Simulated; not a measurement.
# ScAl: energy landscapes, part 2 of 2

Aim: for ScAl, strain the cell along the Voigt pattern (0, 0, 0, 0, 0, 1), see how energy and stress answer to the strain pattern (1, -1, 0, 0, 0, 0) and measure how stiffly every Sc atom is held.

DFT PBEsol, scalar-relativistic, plane waves, PAW.

## 15. At x = 0.375 Å

The input, input.yaml:

```yaml
crystal:
  lattice:
    - [3.3444038939, 0.0, 0.0]
    - [0.0, 3.3444038939, 0.0]
    - [0.0, 0.0, 3.3444038939]
  atoms:
    - { symbol: Sc, position: [0.4352630969, 0.4352630969, 0.4352630969] }
    - { symbol: Al, position: [0.0, 0.0, 0.0] }
basis:
  ecutwfc: 420
kpoints:
  mp_grid: { grid: [18, 18, 18] }
hamiltonian:
  xc: pbesol
scf:
  occupations: { method: gaussian, width: 0.15 }
output:
  forces: true
  stress: true
  eigenvalues: true
```

On the command line:

```
$ dft run input.yaml --threads 1 --pin off --max-ram 2560MiB --backend cpu --events-out ev --progress --plain --runs-dir out
```

The log of the run, shortened:

```text
Warning: RAYON_NUM_THREADS=1 ignored (pool sized by the plan → 1); use --threads N
[...]
Pseudopotentials: kind: paw
Pseudopotential: Sc, paw, valence charge 11, recommended cutoff 420 eV (normal), Sc.paw
Pseudopotential: Al, paw, valence charge 3, recommended cutoff 420 eV (normal), Al.paw
Functional definition: PBEsol
[...]
Crystal: 2 atoms, lattice volume = 37.407 Å³
Basis set: ecut = 420 eV, 739 PW (Γ), exchange–correlation on 48×48×48 points (8 copies of the dense FFT grid, shifted against one another)
Bands: 11, of which v1, the nominal top of the filled ones, is band 7 counted from 1 (6 counted from 0)
Symmetry: 6 space group operations
Space group: R3m (ITA 160), of the structure as read, at distance tolerance 3.3e-5 Å
k-points: 580 of 5832 (time reversal used)
[...]
SCF iter   1: F=—  HF=-2636.457626 eV  |F-HF|=—  |Δ(HF+E_count)|=         —  Δρ=2.78e-3  dr2=3.58e-3  ethr=1.77e-3  ⟨swp⟩=5.0  Hψ=33711  notcnv=0
[...]
SCF iter   6: F=-2636.456170 eV  HF=-2636.456170 eV  |F-HF|=2.62e-8  |Δ(HF+E_count)|=   4.95e-7  Δρ=9.77e-6  dr2=3.63e-8  ethr=7.14e-10  ⟨swp⟩=2.6  Hψ=23213  notcnv=0
[...]
SCF converged after 6 iterations
Free energy (F): -2636.456170 eV
[...]
E sigma→0 (E₀):  -2636.451669 eV
Entropy (-TS):   -0.009003 eV (-4.501 meV/atom)
Fermi energy:    9.725461 eV
[...]
--- Forces (eV/Å), atoms counted from 1 ---
  atom   1  Sc     1.32485244     1.32485244     1.32485244
  atom   2  Al    -1.32484073    -1.32484073    -1.32484073
[...]
--- Stress (GPa, compression-positive) ---
        4.109554       3.058515       3.058515
        3.058515       4.109554       3.058515
        3.058515       3.058515       4.109554
  P = ⅓ Tr σ = 4.1096 GPa (41.096 kbar)
--- Band table (eV; the first three rows and the last of 580) ---
  k-point 0: bands = ["-39.3233", "-18.0392", "-18.0014", "-18.0014", "1.2840", "8.9533", "8.9533", "12.1975", "12.5535", "12.5535", "13.8628"]
[...]
```

Run time: 26 s. Hardware: 1 thread of Intel Xeon Platinum 8259CL at 2.50GHz (Skylake/Cascade Lake), shared host; peak memory 0.64 GiB.

## 16. x = -0.250 Å

Edit input.yaml of step 15 so:

```diff
@@ -6,3 +6,3 @@
   atoms:
-    - { symbol: Sc, position: [0.4352630969, 0.4352630969, 0.4352630969] }
+    - { symbol: Sc, position: [0.5431579354, 0.5431579354, 0.5431579354] }
     - { symbol: Al, position: [0.0, 0.0, 0.0] }
@@ -20 +20,5 @@
   eigenvalues: true
+  write_density: true
+  write_potential: true
+  elf: true
+  volumetric_format: npy
```

On the command line:

```
$ dft run input.yaml --threads 1 --pin off --max-ram 2560MiB --backend cpu --events-out ev --progress --plain --runs-dir out
```

The log of the run:

```text
Warning: RAYON_NUM_THREADS=1 ignored (pool sized by the plan → 1); use --threads N
Engine: dft, x86_64-unknown-linux-gnu
[... 4 set-up lines as earlier in the session ...]
  exchange = pbesol_x
  correlation = pbesol_c
Crystal: 2 atoms, lattice volume = 37.407 Å³
Basis set: ecut = 420 eV, 739 PW (Γ), exchange–correlation on 48×48×48 points (8 copies of the dense FFT grid, shifted against one another)
Bands: 11, of which v1, the nominal top of the filled ones, is band 7 counted from 1 (6 counted from 0)
[... 2 set-up lines as earlier in the session ...]
k-points: 580 of 5832 (time reversal used)
Non-local potential: Sc, projectors of the file, l = 0: 3, l = 1: 2, l = 2: 3, l = 3: 1
Non-local potential: Al, projectors of the file, l = 0: 2, l = 1: 2, l = 2: 1
PAW form: soft (Blöchl's): semilocal exchange-correlation on the pseudo side does not see the compensation charge
PAW frozen core: Sc, regenerated for the run's functional, and the local potential with it (the file was generated under x = pbe(κ = 0.804, μ = 0.2195149727645171), c = pbe(β = 0.06672455060314922))
PAW frozen core: Al, regenerated for the run's functional, and the local potential with it (the file was generated under x = pbe(κ = 0.804, μ = 0.2195149727645171), c = pbe(β = 0.06672455060314922))
PAW one-centre angular grid: Sc, 590 points (default); XC on 64 Gauss nodes
PAW one-centre angular grid: Al, 110 points (default); XC on 64 Gauss nodes
Initial density: superposition of atomic densities (neutral atoms: chi_scale 0, normalization atom), corrected by the library's trained network
Initial wavefunctions: pseudopotential atomic-orbital guess
Functional: x = pbesol(κ = 0.804, μ = 0.12345679012345678), c = pbesol(β = 0.046)
SCF iter   1: F=—  HF=-2636.686991 eV  |F-HF|=—  |Δ(HF+E_count)|=         —  Δρ=2.68e-3  dr2=3.58e-3  ethr=1.77e-3  ⟨swp⟩=5.0  Hψ=33695  notcnv=0
preconditioner: auto → none  [metal: Δε(μ)=0.009 eV  Ē_g=5.030 eV  σ=0.150 eV  W_gap=0.04  n_scr=6 (ndim 8)  ℏωp=14.9 eV  f_vac=0.000  D(μ)=0.79/eV (n_scr^D=6)  sad-step TF]
SCF iter   2: F=—  HF=-2636.685918 eV  |F-HF|=—  |Δ(HF+E_count)|=   1.07e-3  Δρ=1.62e-3  dr2=1.50e-3  ethr=2.56e-5  ⟨swp⟩=1.0  Hψ=11054  notcnv=0
SCF iter   3: F=—  HF=-2636.685436 eV  |F-HF|=—  |Δ(HF+E_count)|=   4.82e-4  Δρ=5.52e-4  dr2=1.65e-4  ethr=1.07e-5  ⟨swp⟩=2.0  Hψ=8134  notcnv=0
SCF iter   4: F=—  HF=-2636.685386 eV  |F-HF|=—  |Δ(HF+E_count)|=   4.96e-5  Δρ=1.15e-4  dr2=6.86e-6  ethr=1.18e-6  ⟨swp⟩=3.0  Hψ=10785  notcnv=0
SCF iter   5: F=—  HF=-2636.685386 eV  |F-HF|=—  |Δ(HF+E_count)|=   6.04e-7  Δρ=4.36e-5  dr2=7.08e-7  ethr=4.90e-8  ⟨swp⟩=2.2  Hψ=9762  notcnv=0
SCF iter   6: F=-2636.685385 eV  HF=-2636.685385 eV  |F-HF|=1.39e-8  |Δ(HF+E_count)|=   2.88e-7  Δρ=7.39e-6  dr2=2.13e-8  ethr=7.14e-10  ⟨swp⟩=8.0  Hψ=41176  notcnv=0
SCF 1 converged in 6 iterations: F = -2636.685385 eV  dr2 = 2.13e-8
SCF converged after 6 iterations
Free energy (F): -2636.685385 eV
Harris-Foulkes:  -2636.685385 eV  (|F-HF|=1.39e-8)
Internal energy: -2636.676509 eV  (E = F + TS)
E sigma→0 (E₀):  -2636.680947 eV
Entropy (-TS):   -0.008876 eV (-4.438 meV/atom)
Fermi energy:    9.768513 eV
--- Per-component energies (eV) ---
  E_band       = -147.195833
  E_kinetic    = 285.755726
  E_local      = -912.213326  (includes V_loc(G=0)·N_el)
  E_nonlocal   = 95.269260
  E_hartree    = 331.527865
  E_xc         = -143.526748
  E_vxc        = -158.743891  (∫ρ·V_xc dr)
  E_paw        = -1387.319809  (= ΣΔE_a)
  E_vpaw       = -120.318250  (= ΣTr[D̂ρ^β])
  E_aug_tail   = 0.000009  (compensation charges beyond the density's cutoff)
  E_ewald      = -906.317650
  E_core_change = 0.148164  (= ΣΔE_core)
  E_smearing   = -0.008876  (= −TS)
  E_closure    = 0.000000  (closes the sum)
  Σ components = -2636.685385   (vs F -2636.685385, Δ=0.00e0)
--- Forces (eV/Å), atoms counted from 1 ---
  atom   1  Sc    -0.81105660    -0.81105660    -0.81105660
  atom   2  Al     0.81104626     0.81104626     0.81104626
  max |Σ_I F_I| component: 1.03e-5 eV/Å
--- Stress (GPa, compression-positive) ---
        1.828768       1.308833       1.308833
        1.308833       1.828768       1.308833
        1.308833       1.308833       1.828768
  P = ⅓ Tr σ = 1.8288 GPa (18.288 kbar)
--- Band table (eV; the first three rows and the last of 580) ---
  k-point 0: bands = ["-39.3434", "-18.0357", "-18.0207", "-18.0207", "1.2704", "9.0294", "9.0294", "12.3843", "12.5667", "12.5667", "13.7350"]
  k-point 1: bands = ["-39.3429", "-18.0382", "-18.0239", "-18.0202", "1.3155", "8.9905", "9.0525", "12.2664", "12.4073", "12.5670", "13.5349"]
  k-point 2: bands = ["-39.3414", "-18.0518", "-18.0264", "-18.0186", "1.4499", "8.8534", "9.1202", "11.9928", "12.0847", "12.5807", "13.2061"]
  k-point 579: bands = ["-39.2946", "-18.1799", "-18.1648", "-18.1648", "7.1328", "7.2060", "7.2060", "9.5142", "12.7341", "12.7341", "12.7419"]
```

It took 37 s on 1 thread of Intel Xeon Platinum 8259CL at 2.50GHz (Skylake/Cascade Lake), shared host.

The SCF converged, but the job hit its time limit in the analysis after it, so its record is incomplete and it isn't used below.

## 17. All points together

```
       point  energy above the reference (meV/cell)  pressure (GPa)  largest force (eV/Å)
x = -0.500 Å                                  753.2             7.4                  3.42
 x = 0.375 Å                                  398.8             4.1                  2.29
```

## 18. Summary of results

This closing draws on all 2 parts.

| quantity | value |
| --- | --- |
| slope of the stress at ε = 0, from the points at -0.0500, 0 and 0.0750 (energy and stress against strain, step 3) | 96 GPa |
| slope of the stress at ε = 0, from the points at -0.0100, 0 and 0.0150 (strain scan, step 8) | 50 GPa |
| points finished (shifting one sublattice) | 2 |
| costliest of them (shifting one sublattice) | 753.2 meV/cell at x = -0.500 Å |

In words: Energy and stress against strain, step 3: the slope of the stress at zero strain, 96 GPa, estimates C66 with clamped ions in this Cartesian frame; letting the atoms relax could not make it stiffer. The step is wide, so higher orders mix in. The undisturbed cell stays the lowest of the sampled points. Strain scan, step 8: the slope of the stress at zero strain, 50 GPa, estimates C11 + C22 − 2 C12 with clamped ions in this Cartesian frame; letting the atoms relax could not make it stiffer. No sampled point lies below the undisturbed cell. Shifting one sublattice: no fit is made from so few points.
